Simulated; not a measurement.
# Si3N4 (Fd-3m): band structure from a Python script

The task is a band structure, for Si3N4 (Fd-3m).

A COD entry behind a cell of this session may itself be a prediction, so a difference from it is no test against experiment.

Computed with the Python package of the program. Level of theory: DFT LDA, plane waves, norm-conserving potentials.

**1. Starting point**

The structure is cubic, space group Fd-3m (No. 227). The conventional cell has a = 7.676 Å, b = 7.676 Å, c = 7.676 Å, α = 90.00°, β = 90.00°, γ = 90.00°. Around Si (site symmetry -3m) lie 6 N at 1.86 Å. Si (site symmetry -43m) is surrounded by 4 N at 1.76 Å. N (site symmetry 3m) is surrounded by 4 Si at 1.76 to 1.86 Å.

No structure file is read: the coordinates are typed or built in the script.

**2. The code**

File bands_si3n4.py:

```python
"""Band structure of Si3N4."""

import dft as az
from ase import Atoms
import numpy as np

atoms = Atoms(
    ["Si", "Si", "Si", "Si", "Si", "Si", "N", "N", "N", "N", "N", "N", "N", "N"],
    scaled_positions=[
        (0.625, 0.625, 0.625),
        (0.125, 0.625, 0.625),
        (0.625, 0.625, 0.125),
        (0.625, 0.125, 0.625),
        (0.0, 0.0, 0.0),
        (0.25, 0.25, 0.25),
        (0.3824, 0.3824, 0.3824),
        (0.3972, 0.8676, 0.8676),
        (0.3824, 0.3824, 0.8528),
        (0.8676, 0.3972, 0.8676),
        (0.8528, 0.3824, 0.3824),
        (0.8676, 0.8676, 0.8676),
        (0.3824, 0.8528, 0.3824),
        (0.8676, 0.8676, 0.3972),
    ],
    cell=[
        (0.0, 3.83825, 3.83825),
        (3.83825, 0.0, 3.83825),
        (3.83825, 3.83825, 0.0),
    ],
    pbc=True,
)
crystal = az.Crystal.from_ase(atoms)

# vertices of the path, as fractions of the reciprocal vectors
path = [
    ("K", (0.375, 0.375, 0.75)),
    ("G", (0.0, 0.0, 0.0)),
    ("L", (0.5, 0.5, 0.5)),
    ("W", (0.5, 0.25, 0.75)),
    ("X", (0.5, 0.0, 0.5)),
]
calc = (
    crystal.calculation()
    .pseudopotentials("nc")
    .kpoints(4, 4, 4, center="monkhorst-pack")
    .functional(az.Functional.LDA)
    .scf(extra_bands=12)
    .occupations("fixed")  # no smearing
    .band_structure([point for _, point in path], intervals=4)  # levels along the path at the converged density
    .scf(extra_bands=10)
    .band_table()
)
result = calc.run()
summary = result.report

print(f"free energy      {summary['free_energy_ev']:.5f} eV")
print(f"per atom         {summary['free_energy_ev'] / len(result.lattice.sites):.5f} eV")
print(f"SCF iterations   {summary['n_iterations']}  (converged: {summary['converged']})")

gap = None if "band_edges_ev" not in summary else summary["band_edges_ev"][1] - summary["band_edges_ev"][0]
print("gap on the k mesh:", "withheld (metal, or smearing too wide to tell)" if gap is None else f"{gap:.3f} eV")
print("lowest empty less highest filled band, by band count:", round(summary["gap_by_band_count_ev"], 3), "eV")

used = summary["setup"]
print("cutoffs (eV):", used["ecut_ev"], used["ecutrho_ev"], " FFT grid:", used["fft_dense"])
print("cell volume {:.3f} A^3, {} symmetry operations".format(used["cell_volume_ang3"], used["n_sym_ops"]))

bands = result.band_structure()
fermi = bands.fermi_energy_ev
print(f"zero of the bands: {fermi:.3f} eV, the Fermi level found on the SCF mesh")
levels = bands.channels[0].eigenvalues_ev - fermi
filled = round(summary["n_electrons"]) // 2
valence, conduction = levels[:, filled - 1], levels[:, filled]
print("k (fractions)              top valence  bottom conduction (eV)")
for k, lo, hi in zip(bands.kpoints_frac, valence, conduction):
    print(f"{k[0]:7.3f} {k[1]:7.3f} {k[2]:7.3f} {lo:12.3f} {hi:13.3f}")
print(f"on this path: least direct gap {np.min(conduction - valence):.3f} eV, least gap {conduction.min() - valence.max():.3f} eV")
```

**3. The run**

Run with:

```bash
$ python bands_si3n4.py
```

Without the output at hand: what should come out? Wanted: free energy; gap on the path; valence top / conduction bottom.

**Answer**, as computed:

| quantity | value |
| --- | --- |
| free energy | -2969.2985 eV (-212.0928 eV/atom) |
| gap on the path | 3.42 eV, indirect |
| valence top / conduction bottom | between K and Γ / at Γ |

What this shows: The path gives a gap of 3.42 eV, indirect (valence top between K and Γ, conduction bottom at Γ); points off the path could narrow it. Against the measured gap of Si3N4, 4.8 eV (optical; powder; quoted in “Photoluminescence and electronic transitions in cubic silicon nitride”, 2016, pmc:4698759), the calculated 3.42 eV is off by -28.7 %. 2 values of this kind are on record (4.3 to 4.8 eV); this one was drawn at random, those with a stated uncertainty first. Semilocal functionals underestimate gaps, which is the main cause of such a shortfall; excitons and temperature, left out, lower measured gaps and so can't explain it. Caveats:
- The Fermi level of a run with fixed occupations marks the highest occupied state on its mesh, not mid-gap.
- This mesh misses the zone centre, where many direct gaps lie, so the gap can be several times too large.
- Gaps and levels are Kohn-Sham values on a finite set of k-points.

**Sources of the measured values.**

“Photoluminescence and electronic transitions in cubic silicon nitride”, 2016, pmc:4698759 quotes, for a powder of Si3N4: band gap 4.8 ± 0.2 eV (optical).

Timing: of two timed runs behind this (inputs of 14 atoms), the shorter took 23 s of wall time and the longer 24 s, on one thread of Arm Neoverse V2. The hosts were shared, and the program was a development build.
